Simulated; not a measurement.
# Pd: levels of theory, part 3 of 3

Aim: for Pd, compare levels of theory.

DFT PBE, scalar-relativistic, plane waves, PAW, and further levels as typed in the inputs.

## (4) Relaxing cell and atoms: r2SCAN

File input.yaml:

```yaml
crystal:
  lattice:
    - [0.0, 1.945, 1.945]
    - [1.945, 0.0, 1.945]
    - [1.945, 1.945, 0.0]
  atoms:
    - { symbol: Pd, position: [0.0, 0.0, 0.0] }
scf:
  occupations: { method: gaussian, width: 0.1 }
output:
  forces: true
  stress: true
kpoints:
  mp_grid: { grid: [20, 20, 20] }
hamiltonian:
  xc: r2scan
relax:
  f_tol: 0.003
  cell: { stress_tol: 0.02 }
```

The run is started by

```
dft run input.yaml --threads 2 --pin off --max-ram 4096MiB --backend cpu --events-out ev --progress --plain --runs-dir out
```

What it wrote:

```text
Warning: RAYON_NUM_THREADS=2 ignored (pool sized by the plan → 2); use --threads N
Engine: dft, x86_64-unknown-linux-gnu
Pseudopotentials: kind: paw
Pseudopotential: Pd, paw, valence charge 18, recommended cutoff 500 eV (meta_gga), Pd.paw
Functional definition: r2SCAN
  parameter k0 = 0.174
  parameter k1 = 0.065
  parameter a1 = 4.9479
  exchange = r2scan_x(k0 = k0, k1 = k1, a1 = a1)
  correlation = r2scan_c
Crystal: 1 atoms, lattice volume = 14.716 Å³
Basis set: ecut = 500 eV, 339 PW (Γ), exchange–correlation on 96×96×96 points (64 copies of the dense FFT grid, shifted against one another)
Bands: 13, of which v1, the nominal top of the filled ones, is band 9 counted from 1 (8 counted from 0)
Symmetry: 48 space group operations
Space group: Fm-3m (ITA 225), of the structure as read, at distance tolerance 2.5e-5 Å
k-points: 256 of 8000
Non-local potential: Pd, projectors of the file, l = 0: 2, l = 1: 2, l = 2: 2, l = 3: 1
PAW form: soft (Blöchl's): semilocal exchange-correlation on the pseudo side does not see the compensation charge
PAW frozen core: Pd, regenerated for the run's functional (the file was generated under x = pbe(κ = 0.804, μ = 0.2195149727645171), c = pbe(β = 0.06672455060314922))
PAW one-centre angular grid: Pd, 590 points (default); XC on 160 Gauss nodes
Initial density: superposition of atomic densities (neutral atoms: chi_scale 0, normalization atom), corrected by the library's trained network
Initial wavefunctions: pseudopotential atomic-orbital guess
Functional: x = r2scan, c = r2scan; τ floored in thin density (d = 2e-4 eV/Å³)
SCF iter   1: F=—  HF=-6985.730852 eV  |F-HF|=—  |Δ(HF+E_count)|=         —  Δρ=2.09e-2  dr2=4.67e-2  dr2_τ=9.78e-3  ethr=1.77e-3  ⟨swp⟩=5.2  Hψ=19644  notcnv=0
preconditioner: auto → none  [metal: Δε(μ)=0.001 eV  Ē_g=14.982 eV  σ=0.100 eV  W_gap=0.00  n_scr=8 (ndim 8)  ℏωp=30.6 eV  f_vac=0.000  D(μ)=2.51/eV (n_scr^D=50)  sad-step TF]
SCF iter   2: F=—  HF=-6985.736941 eV  |F-HF|=—  |Δ(HF+E_count)|=   6.09e-3  Δρ=9.16e-3  dr2=4.03e-3  dr2_τ=1.10e-3  ethr=2.60e-4  ⟨swp⟩=1.9  Hψ=5757  notcnv=0
SCF iter   3: F=—  HF=-6985.738642 eV  |F-HF|=—  |Δ(HF+E_count)|=   1.70e-3  Δρ=4.53e-3  dr2=2.63e-3  dr2_τ=1.33e-4  ethr=2.24e-5  ⟨swp⟩=2.0  Hψ=5622  notcnv=0
SCF iter   4: F=—  HF=-6985.738276 eV  |F-HF|=—  |Δ(HF+E_count)|=   3.67e-4  Δρ=9.82e-4  dr2=1.45e-4  dr2_τ=3.93e-6  ethr=1.46e-5  ⟨swp⟩=2.1  Hψ=4448  notcnv=0
SCF iter   5: F=—  HF=-6985.738288 eV  |F-HF|=—  |Δ(HF+E_count)|=   1.21e-5  Δρ=3.59e-4  dr2=1.54e-5  dr2_τ=8.96e-7  ethr=8.07e-7  ⟨swp⟩=2.2  Hψ=4910  notcnv=0
SCF iter   6: F=—  HF=-6985.738291 eV  |F-HF|=—  |Δ(HF+E_count)|=   3.00e-6  Δρ=1.47e-4  dr2=2.75e-6  dr2_τ=1.03e-7  ethr=8.56e-8  ⟨swp⟩=1.1  Hψ=3384  notcnv=0
SCF iter   7: F=—  HF=-6985.738290 eV  |F-HF|=—  |Δ(HF+E_count)|=   5.12e-7  Δρ=4.42e-5  dr2=2.59e-7  dr2_τ=7.69e-9  ethr=1.53e-8  ⟨swp⟩=2.0  Hψ=4643  notcnv=0
SCF iter   8: F=-6985.738290 eV  HF=-6985.738290 eV  |F-HF|=1.18e-8  |Δ(HF+E_count)|=   4.50e-8  Δρ=1.19e-5  dr2=1.80e-8  dr2_τ=6.21e-10  ethr=5.56e-10  ⟨swp⟩=4.0  Hψ=10111  notcnv=0
SCF 1 converged in 8 iterations: F = -6985.738290 eV  dr2 = 1.80e-8
relax step   1: F+E_penalty+E_count = -6985.73829004 eV  Δ(F+E_penalty+E_count) = +0.000e0 eV  max|allowed force component| = 0.000e0 eV/Å  Δτ_max = 0.0000 Å  P = +2.643 GPa  Ω = 14.716 Å³  (8 SCF iters, dr2 threshold 1.00e-7 eV, accepted)
Crystal: 1 atoms, lattice volume = 15.062 Å³
Basis set: ecut = 500 eV, 387 PW (Γ), exchange–correlation on 96×96×96 points (64 copies of the dense FFT grid, shifted against one another)
Initial density: handed on by an earlier stage of this run
Initial wavefunctions: those handed on with the density
iter 1 solved again at ethr=2.17e-5 eV; its pass at ethr=3.10e-3 eV (dr2=3.91e-3 eV) is discarded
SCF iter   1: F=—  HF=-6985.722117 eV  |F-HF|=—  |Δ(HF+E_count)|=         —  Δρ=5.22e-3  dr2=4.20e-3  dr2_τ=1.18e-2  ethr=2.17e-5  ⟨swp⟩=1.0  Hψ=22454  notcnv=0
preconditioner: auto → none  [metal: Δε(μ)=0.004 eV  Ē_g=14.661 eV  σ=0.100 eV  W_gap=0.02  n_scr=8 (ndim 8)  ℏωp=30.3 eV  f_vac=0.000  D(μ)=2.57/eV (n_scr^D=58)]
SCF iter   2: F=—  HF=-6985.739774 eV  |F-HF|=—  |Δ(HF+E_count)|=   1.77e-2  Δρ=5.79e-3  dr2=4.30e-3  dr2_τ=3.71e-4  ethr=2.17e-5  ⟨swp⟩=2.1  Hψ=5117  notcnv=0
SCF iter   3: F=—  HF=-6985.738630 eV  |F-HF|=—  |Δ(HF+E_count)|=   1.14e-3  Δρ=1.76e-3  dr2=3.29e-4  dr2_τ=2.33e-5  ethr=2.17e-5  ⟨swp⟩=2.2  Hψ=4731  notcnv=0
SCF iter   4: F=—  HF=-6985.738588 eV  |F-HF|=—  |Δ(HF+E_count)|=   4.18e-5  Δρ=8.80e-4  dr2=1.16e-4  dr2_τ=4.38e-6  ethr=1.83e-6  ⟨swp⟩=2.2  Hψ=5180  notcnv=0
SCF iter   5: F=—  HF=-6985.738566 eV  |F-HF|=—  |Δ(HF+E_count)|=   2.19e-5  Δρ=4.91e-4  dr2=3.58e-5  dr2_τ=9.27e-7  ethr=6.45e-7  ⟨swp⟩=1.0  Hψ=3352  notcnv=0
SCF iter   6: F=—  HF=-6985.738564 eV  |F-HF|=—  |Δ(HF+E_count)|=   2.79e-6  Δρ=2.78e-4  dr2=1.14e-5  dr2_τ=3.53e-7  ethr=1.99e-7  ⟨swp⟩=1.0  Hψ=3328  notcnv=0
SCF iter   7: F=—  HF=-6985.738562 eV  |F-HF|=—  |Δ(HF+E_count)|=   1.78e-6  Δρ=1.53e-4  dr2=3.40e-6  dr2_τ=1.20e-7  ethr=6.32e-8  ⟨swp⟩=1.0  Hψ=3328  notcnv=0
SCF iter   8: F=—  HF=-6985.738561 eV  |F-HF|=—  |Δ(HF+E_count)|=   7.08e-7  Δρ=4.60e-5  dr2=3.07e-7  dr2_τ=1.12e-8  ethr=1.89e-8  ⟨swp⟩=2.1  Hψ=4581  notcnv=0
SCF iter   9: F=-6985.738561 eV  HF=-6985.738561 eV  |F-HF|=3.89e-9  |Δ(HF+E_count)|=   6.78e-8  Δρ=6.25e-6  dr2=5.61e-9  dr2_τ=1.87e-10  ethr=5.56e-10  ⟨swp⟩=4.0  Hψ=10191  notcnv=0
SCF 2 converged in 9 iterations: F = -6985.738561 eV  dr2 = 5.61e-9
relax step   2: F+E_penalty+E_count = -6985.73856111 eV  Δ(F+E_penalty+E_count) = -2.711e-4 eV  max|allowed force component| = 0.000e0 eV/Å  Δτ_max = 0.0000 Å  P = -1.713 GPa  Ω = 15.062 Å³  energy of the carried Pulay correction = -6.131e-4 eV  (9 SCF iters, dr2 threshold 1.00e-7 eV, accepted)
Crystal: 1 atoms, lattice volume = 14.924 Å³
iter 1 solved again at ethr=3.17e-6 eV; its pass at ethr=3.10e-3 eV (dr2=5.71e-4 eV) is discarded
SCF iter   1: F=—  HF=-6985.736911 eV  |F-HF|=—  |Δ(HF+E_count)|=         —  Δρ=2.01e-3  dr2=6.17e-4  dr2_τ=1.82e-3  ethr=3.17e-6  ⟨swp⟩=1.7  Hψ=21736  notcnv=0
preconditioner: auto → none  [metal: Δε(μ)=0.014 eV  Ē_g=14.778 eV  σ=0.100 eV  W_gap=0.08  n_scr=8 (ndim 8)  ℏωp=30.4 eV  f_vac=0.000  D(μ)=2.52/eV (n_scr^D=50)]
SCF iter   2: F=—  HF=-6985.739742 eV  |F-HF|=—  |Δ(HF+E_count)|=   2.83e-3  Δρ=2.17e-3  dr2=5.93e-4  dr2_τ=5.14e-5  ethr=3.17e-6  ⟨swp⟩=2.1  Hψ=5044  notcnv=0
SCF iter   3: F=—  HF=-6985.739582 eV  |F-HF|=—  |Δ(HF+E_count)|=   1.60e-4  Δρ=6.44e-4  dr2=4.30e-5  dr2_τ=3.08e-6  ethr=3.17e-6  ⟨swp⟩=2.3  Hψ=4599  notcnv=0
SCF iter   4: F=—  HF=-6985.739575 eV  |F-HF|=—  |Δ(HF+E_count)|=   6.88e-6  Δρ=2.99e-4  dr2=1.34e-5  dr2_τ=4.88e-7  ethr=2.39e-7  ⟨swp⟩=2.2  Hψ=5194  notcnv=0
SCF iter   5: F=—  HF=-6985.739573 eV  |F-HF|=—  |Δ(HF+E_count)|=   2.09e-6  Δρ=1.65e-4  dr2=4.03e-6  dr2_τ=1.03e-7  ethr=7.44e-8  ⟨swp⟩=1.0  Hψ=3328  notcnv=0
SCF iter   6: F=—  HF=-6985.739573 eV  |F-HF|=—  |Δ(HF+E_count)|=   5.62e-7  Δρ=9.41e-5  dr2=1.30e-6  dr2_τ=3.95e-8  ethr=2.24e-8  ⟨swp⟩=1.0  Hψ=3328  notcnv=0
SCF iter   7: F=—  HF=-6985.739572 eV  |F-HF|=—  |Δ(HF+E_count)|=   2.11e-7  Δρ=4.81e-5  dr2=3.35e-7  dr2_τ=1.16e-8  ethr=7.20e-9  ⟨swp⟩=1.0  Hψ=3328  notcnv=0
SCF iter   8: F=-6985.739572 eV  HF=-6985.739572 eV  |F-HF|=1.77e-8  |Δ(HF+E_count)|=   6.92e-8  Δρ=1.33e-5  dr2=2.57e-8  dr2_τ=8.66e-10  ethr=5.56e-10  ⟨swp⟩=4.0  Hψ=10142  notcnv=0
SCF 3 converged in 8 iterations: F = -6985.739572 eV  dr2 = 2.57e-8
relax step   3: F+E_penalty+E_count = -6985.73957227 eV  Δ(F+E_penalty+E_count) = -1.011e-3 eV  max|allowed force component| = 0.000e0 eV/Å  Δτ_max = 0.0000 Å  P = -0.056 GPa  Ω = 14.924 Å³  energy of the carried Pulay correction = -3.703e-4 eV  (8 SCF iters, dr2 threshold 1.00e-7 eV, accepted)
Crystal: 1 atoms, lattice volume = 14.919 Å³
iter 1 solved again at ethr=5.09e-9 eV; its pass at ethr=3.10e-3 eV (dr2=9.15e-7 eV) is discarded
SCF iter   1: F=—  HF=-6985.739578 eV  |F-HF|=—  |Δ(HF+E_count)|=         —  Δρ=8.08e-5  dr2=9.89e-7  dr2_τ=1.96e-6  ethr=5.09e-9  ⟨swp⟩=1.1  Hψ=19674  notcnv=0
preconditioner: auto → none  [metal: Δε(μ)=0.014 eV  Ē_g=14.779 eV  σ=0.100 eV  W_gap=0.08  n_scr=8 (ndim 8)  ℏωp=30.4 eV  f_vac=0.000  D(μ)=2.53/eV (n_scr^D=50)]
SCF iter   2: F=—  HF=-6985.739581 eV  |F-HF|=—  |Δ(HF+E_count)|=   3.02e-6  Δρ=7.92e-5  dr2=7.86e-7  dr2_τ=7.38e-8  ethr=5.09e-9  ⟨swp⟩=2.1  Hψ=5041  notcnv=0
SCF iter   3: F=—  HF=-6985.739581 eV  |F-HF|=—  |Δ(HF+E_count)|=   2.16e-7  Δρ=2.09e-5  dr2=4.23e-8  dr2_τ=3.33e-9  ethr=4.36e-9  ⟨swp⟩=2.4  Hψ=4725  notcnv=0
SCF iter   4: F=—  HF=-6985.739581 eV  |F-HF|=—  |Δ(HF+E_count)|=   4.15e-9  Δρ=1.03e-5  dr2=1.59e-8  dr2_τ=5.83e-10  ethr=2.35e-10  ⟨swp⟩=2.2  Hψ=5246  notcnv=0
SCF iter   5: F=-6985.739581 eV  HF=-6985.739581 eV  |F-HF|=3.14e-9  |Δ(HF+E_count)|=   2.52e-9  Δρ=5.64e-6  dr2=4.68e-9  dr2_τ=1.17e-10  ethr=4.28e-11  ⟨swp⟩=3.2  Hψ=9103  notcnv=0
SCF 4 converged in 5 iterations: F = -6985.739581 eV  dr2 = 4.68e-9
relax step   4: F+E_penalty+E_count = -6985.73958115 eV  Δ(F+E_penalty+E_count) = -8.876e-6 eV  max|allowed force component| = 0.000e0 eV/Å  Δτ_max = 0.0000 Å  P = +0.001 GPa  Ω = 14.919 Å³  energy of the carried Pulay correction = -3.622e-4 eV  (5 SCF iters, dr2 threshold 7.70e-9 eV, accepted)
Initial wavefunctions: pseudopotential atomic-orbital guess (no wavefunctions were taken with the density)
iter 1 solved again at ethr=3.68e-8 eV; its pass at ethr=3.10e-3 eV (dr2=6.63e-6 eV) is discarded
SCF iter   1: F=—  HF=-6985.739950 eV  |F-HF|=—  |Δ(HF+E_count)|=         —  Δρ=9.76e-5  dr2=1.42e-7  dr2_τ=7.43e-7  ethr=3.68e-8  ⟨swp⟩=2.3  Hψ=27292  notcnv=0
SCF iter   2: F=—  HF=-6985.739952 eV  |F-HF|=—  |Δ(HF+E_count)|=   1.72e-6  Δρ=4.94e-5  dr2=5.62e-8  dr2_τ=9.80e-8  ethr=7.90e-10  ⟨swp⟩=2.1  Hψ=5217  notcnv=0
SCF iter   3: F=—  HF=-6985.739953 eV  |F-HF|=—  |Δ(HF+E_count)|=   9.76e-7  Δρ=1.99e-5  dr2=1.19e-8  dr2_τ=1.59e-8  ethr=3.12e-10  ⟨swp⟩=2.0  Hψ=4630  notcnv=0
SCF iter   4: F=—  HF=-6985.739953 eV  |F-HF|=—  |Δ(HF+E_count)|=   1.80e-7  Δρ=2.00e-6  dr2=1.34e-10  dr2_τ=1.45e-10  ethr=6.62e-11  ⟨swp⟩=2.3  Hψ=5259  notcnv=0
SCF iter   5: F=—  HF=-6985.739953 eV  |F-HF|=—  |Δ(HF+E_count)|=   1.74e-9  Δρ=2.08e-7  dr2=2.62e-12  dr2_τ=1.90e-12  ethr=1.00e-12  ⟨swp⟩=2.3  Hψ=5490  notcnv=0
SCF iter   6: F=-6985.739953 eV  HF=-6985.739953 eV  |F-HF|=0.00e0  |Δ(HF+E_count)|=  1.91e-11  Δρ=6.40e-8  dr2=2.00e-13  dr2_τ=8.19e-14  ethr=1.00e-12  ⟨swp⟩=4.8  Hψ=11780  notcnv=0
SCF 5 converged in 6 iterations: F = -6985.739953 eV  dr2 = 2.00e-13
relax step   5: F+E_penalty+E_count = -6985.73995282 eV  Δ(F+E_penalty+E_count) = -3.717e-4 eV  max|allowed force component| = 0.000e0 eV/Å  Δτ_max = 0.0000 Å  P = +0.016 GPa  Ω = 14.919 Å³  stress off target by 1.63e-2 GPa  SCF on the basis re-selected at this cell (its energy is not comparable with the rows above)  (6 SCF iters)
basis re-selected at this cell: Δ(F+E_penalty+E_count) = -3.717e-4 eV, ΔP = +0.015 GPa vs the last step (what re-selecting the basis moved, of the pressure what is left beyond the Pulay correction that the steps carried, after the strain that the cell walked since its last selection, with what the two solves' SCF thresholds leave and, on support functions, any second-order correction that the steps lacked; it is no measure of the basis error at this ecutwfc). This SCF's stress stands 1.63e-2 GPa from its target on what of the cell is left free (relax.cell.stress_tol is 2.00e-2 GPa) and its largest allowed force component is 0.00e0 eV/Å (relax.f_tol is 3.00e-3 eV/Å): within both
SCF converged after 6 iterations
Free energy (F): -6985.739953 eV
Harris-Foulkes:  -6985.739953 eV  (|F-HF|=0.00e0)
Internal energy: -6985.727312 eV  (E = F + TS)
E sigma→0 (E₀):  -6985.733633 eV
Entropy (-TS):   -0.012640 eV (-12.640 meV/atom)
Fermi energy:    19.282679 eV
--- Per-component energies (eV) ---
  E_band       = -159.144879
  E_kinetic    = 515.252927
  E_local      = -1768.954426  (includes V_loc(G=0)·N_el)
  E_nonlocal   = 217.695257
  E_hartree    = 719.955747
  E_xc         = -160.255596
  E_vxc        = -232.404815  (∫ρ·V_xc dr)
  E_paw        = -3772.085208  (= ΣΔE_a)
  E_vpaw       = -347.727715  (= ΣTr[D̂ρ^β])
  E_aug_tail   = 0.000105  (compensation charges beyond the density's cutoff)
  E_vtau       = 17.082307  (kinetic-family band-sum trace: ∫τ·v_τ [+ j·A + Jᵃ·Aᵃ] dr)
  E_ewald      = -2736.884031
  E_core_change = -0.452087  (= ΣΔE_core)
  E_smearing   = -0.012640  (= −TS)
  E_closure    = -0.000000  (closes the sum)
  Σ components = -6985.739953   (vs F -6985.739953, Δ=0.00e0)
--- Forces (eV/Å), atoms counted from 1 ---
  atom   1  Pd    -0.00000000     0.00000000    -0.00000000
  max |Σ_I F_I| component: 5.34e-32 eV/Å
--- Stress (GPa, compression-positive) ---
        0.016337      -0.000000      -0.000000
       -0.000000       0.016337       0.000000
       -0.000000      -0.000000       0.016337
  P = ⅓ Tr σ = 0.0163 GPa (0.163 kbar)
--- Relaxed structure (4 steps of the walk, 4 accepted, 1 SCFs on fresh bases) ---
  F+E_penalty+E_count = -6985.73995282 eV   max|allowed force component| = 0.000e0 eV/Å   (the final SCF, on the basis selected at the relaxed cell)
  cell:  # Å, volume = 14.9194 Å³
    - [2.438215132928551e-35, 1.9539196409539454, 1.9539196409539454]
    - [1.9539196409539454, 9.762812430215966e-35, 1.9539196409539454]
    - [1.9539196409539454, 1.9539196409539454, -3.343837896587731e-34]
  atoms:
    - { symbol: Pd, position: [0.0, 0.0, 0.0] }
```

It took 9.7 s on 2 threads of Intel Xeon Platinum 8488C (Sapphire Rapids), shared host; peak memory 0.53 GiB.

The steps of the relaxation:

```
step  energy from step 1 (eV/cell)  largest force component (eV/Å)  pressure (GPa)  volume (Å³)
   1                        0.0000                          0.0000            2.64        14.72
   2                       -0.0003                          0.0000           -1.71        15.06
   3                       -0.0013                          0.0000           -0.06        14.92
   4                       -0.0013                          0.0000            0.00        14.92
   5                       -0.0017                          0.0000            0.02        14.92
```

Step 1 is the start. Step 5 repeats the geometry before it on a plane-wave basis chosen anew for that cell, so its energy need not be comparable with the rows above.

Lengths and angles in the start's conventional setting:

|  | before | after | change |
| --- | --- | --- | --- |
| a (Å) | 3.890 | 3.908 | +0.5 % |
| b (Å) | 3.890 | 3.908 | +0.5 % |
| c (Å) | 3.890 | 3.908 | +0.5 % |
| volume (Å³/atom) | 14.72 | 14.92 | +1.4 % |
| shortest distance (Å) | 2.751 | 2.763 | +0.5 % |
| space group (0.01 Å) | Fm-3m | Fm-3m | same |

The run keeps the 48 symmetry operations of the start, so it could not have lowered the symmetry.

## (5) Relaxing cell and atoms: PBE+D3(BJ)

input.yaml, as its differences from that of step 4:

```diff
@@ -15,3 +15,4 @@
 hamiltonian:
-  xc: r2scan
+  xc: pbe
+  dispersion: d3bj
 relax:
```

The run is started by

```
dft run input.yaml --threads 2 --pin off --max-ram 4096MiB --backend cpu --events-out ev --progress --plain --runs-dir out
```

What it wrote (excerpt; [...] marks lines left out):

```text
Warning: RAYON_NUM_THREADS=2 ignored (pool sized by the plan → 2); use --threads N
[...]
Pseudopotentials: kind: paw
Pseudopotential: Pd, paw, valence charge 18, recommended cutoff 420 eV (normal), Pd.paw
Functional definition: PBE
[...]
Crystal: 1 atoms, lattice volume = 14.716 Å³
Basis set: ecut = 420 eV, 283 PW (Γ), exchange–correlation on 40×40×40 points (8 copies of the dense FFT grid, shifted against one another)
[...]
  P = ⅓ Tr σ = 0.0003 GPa (0.003 kbar)
--- Relaxed structure (3 steps of the walk, 3 accepted, 1 SCFs on fresh bases) ---
  F+E_penalty+E_count = -6973.50955681 eV   max|allowed force component| = 0.000e0 eV/Å   (the final SCF, on the basis selected at the relaxed cell)
  cell:  # Å, volume = 14.7096 Å³
    - [-2.6750703172701853e-34, 1.9447195136197268, 1.9447195136197268]
    - [1.9447195136197268, -3.821529024671699e-35, 1.9447195136197268]
    - [1.9447195136197268, 1.9447195136197268, 3.3119918213821335e-34]
  atoms:
    - { symbol: Pd, position: [0.0, 0.0, 0.0] }
```

It took 3.2 s on 2 threads of Intel Xeon Platinum 8488C (Sapphire Rapids), shared host; peak memory 0.46 GiB.

Relaxation path:

```csv
step,energy from step 1 (eV/cell),largest force component (eV/Å),pressure (GPa),volume (Å³)
1,0.0000,0.0000,-0.08,14.72
2,0.0000,0.0000,0.06,14.71
3,0.0000,0.0000,0.00,14.71
4,0.0000,0.0000,0.00,14.71
```

Step 1 is the start. Step 4 repeats the geometry before it on a plane-wave basis chosen anew for that cell, so its energy need not be comparable with the rows above.

Lengths and angles in the start's conventional setting:

|  | before | after | change |
| --- | --- | --- | --- |
| a (Å) | 3.890 | 3.889 | 0.0 % |
| b (Å) | 3.890 | 3.889 | 0.0 % |
| c (Å) | 3.890 | 3.889 | 0.0 % |
| volume (Å³/atom) | 14.72 | 14.71 | 0.0 % |
| shortest distance (Å) | 2.751 | 2.750 | 0.0 % |
| space group (0.01 Å) | Fm-3m | Fm-3m | same |

The run keeps the 48 symmetry operations of the start, so it could not have lowered the symmetry.

## (6) Relaxing cell and atoms: r2SCAN+rVV10

input.yaml, as its differences from that of step 5:

```diff
@@ -15,4 +15,4 @@
 hamiltonian:
-  xc: pbe
-  dispersion: d3bj
+  xc: r2scan
+  dispersion: rvv10
 relax:
```

The run is started by

```
dft run input.yaml --threads 2 --pin off --max-ram 4096MiB --backend cpu --events-out ev --progress --plain --runs-dir out
```

What it wrote (excerpt; [...] marks lines left out):

```text
Warning: RAYON_NUM_THREADS=2 ignored (pool sized by the plan → 2); use --threads N
[...]
Pseudopotentials: kind: paw
Pseudopotential: Pd, paw, valence charge 18, recommended cutoff 500 eV (meta_gga), Pd.paw
Functional definition: r2SCAN+rVV10
[...]
Crystal: 1 atoms, lattice volume = 14.716 Å³
Basis set: ecut = 500 eV, 339 PW (Γ), exchange–correlation on 96×96×96 points (64 copies of the dense FFT grid, shifted against one another)
[...]
  P = ⅓ Tr σ = -0.0009 GPa (-0.009 kbar)
--- Relaxed structure (3 steps of the walk, 3 accepted, 1 SCFs on fresh bases) ---
  F+E_penalty+E_count = -6984.08745367 eV   max|allowed force component| = 0.000e0 eV/Å   (the final SCF, on the basis selected at the relaxed cell)
  cell:  # Å, volume = 14.7095 Å³
    - [-3.4393761222045233e-34, 1.9447147584344375, 1.9447147584344375]
    - [1.9447147584344375, -1.019074406579118e-34, 1.9447147584344375]
    - [1.9447147584344375, 1.9447147584344375, -6.36921504111949e-35]
  atoms:
    - { symbol: Pd, position: [0.0, 0.0, 0.0] }
```

Run time: 9.2 s. Hardware: 2 threads of Intel Xeon Platinum 8488C (Sapphire Rapids), shared host; peak memory 0.56 GiB.

Step by step:

| step | energy from step 1 (eV/cell) | largest force component (eV/Å) | pressure (GPa) | volume (Å³) |
| --- | --- | --- | --- | --- |
| 1 | 0.0000 | 0.0000 | -0.09 | 14.72 |
| 2 | 0.0000 | 0.0000 | 0.06 | 14.70 |
| 3 | 0.0000 | 0.0000 | 0.00 | 14.71 |
| 4 | 0.0000 | 0.0000 | 0.00 | 14.71 |

Step 1 is the start. Step 4 repeats the geometry before it on a plane-wave basis chosen anew for that cell, so its energy need not be comparable with the rows above.

Lengths and angles in the start's conventional setting:

|  | before | after | change |
| --- | --- | --- | --- |
| a (Å) | 3.890 | 3.889 | 0.0 % |
| b (Å) | 3.890 | 3.889 | 0.0 % |
| c (Å) | 3.890 | 3.889 | 0.0 % |
| volume (Å³/atom) | 14.72 | 14.71 | 0.0 % |
| shortest distance (Å) | 2.751 | 2.750 | 0.0 % |
| space group (0.01 Å) | Fm-3m | Fm-3m | same |

Forces and stress were held to the start's 48 operations: a distortion of lower symmetry was not tested.

## (7) Summary of results

The summary covers parts 1 to 3.

| step | level | volume (Å³/atom) | pressure (GPa) | energy (eV) | gap on the mesh (eV) | time |
| --- | --- | --- | --- | --- | --- | --- |
| 2 | PBE | 15.32 | 0.0 | -6972.846 | n/a | 6.1 s |
| 3 | LDA | 14.14 | 0.0 | -6844.583 | n/a | 5 s |
| 4 | r2SCAN | 14.92 | 0.0 | -6985.734 | n/a | 9.7 s |
| 5 | PBE+D3(BJ) | 14.71 | 0.0 | -6973.503 | n/a | 3.2 s |
| 6 | r2SCAN+rVV10 | 14.71 | 0.0 | -6984.081 | n/a | 9.2 s |

Totals of different systems or levels have different zeros; only balanced differences at one level mean anything.

```
                           quantity                                                                      value
relaxed cell, step 2 (conventional)  a = 3.942 Å, b = 3.942 Å, c = 3.942 Å, α = 90.00°, β = 90.00°, γ = 90.00°
```

What this shows: A measured lattice constant a of Pd is 3.8902 Å (293.15 K; quoted in “Dislocation healing during hydrogen absorption and desorption in palladium”, 2022, arxiv:2204.14071); the calculated 3.942 Å misses it by +1.3 %. That is the cell relaxed with PBE, without thermal expansion or zero-point motion.
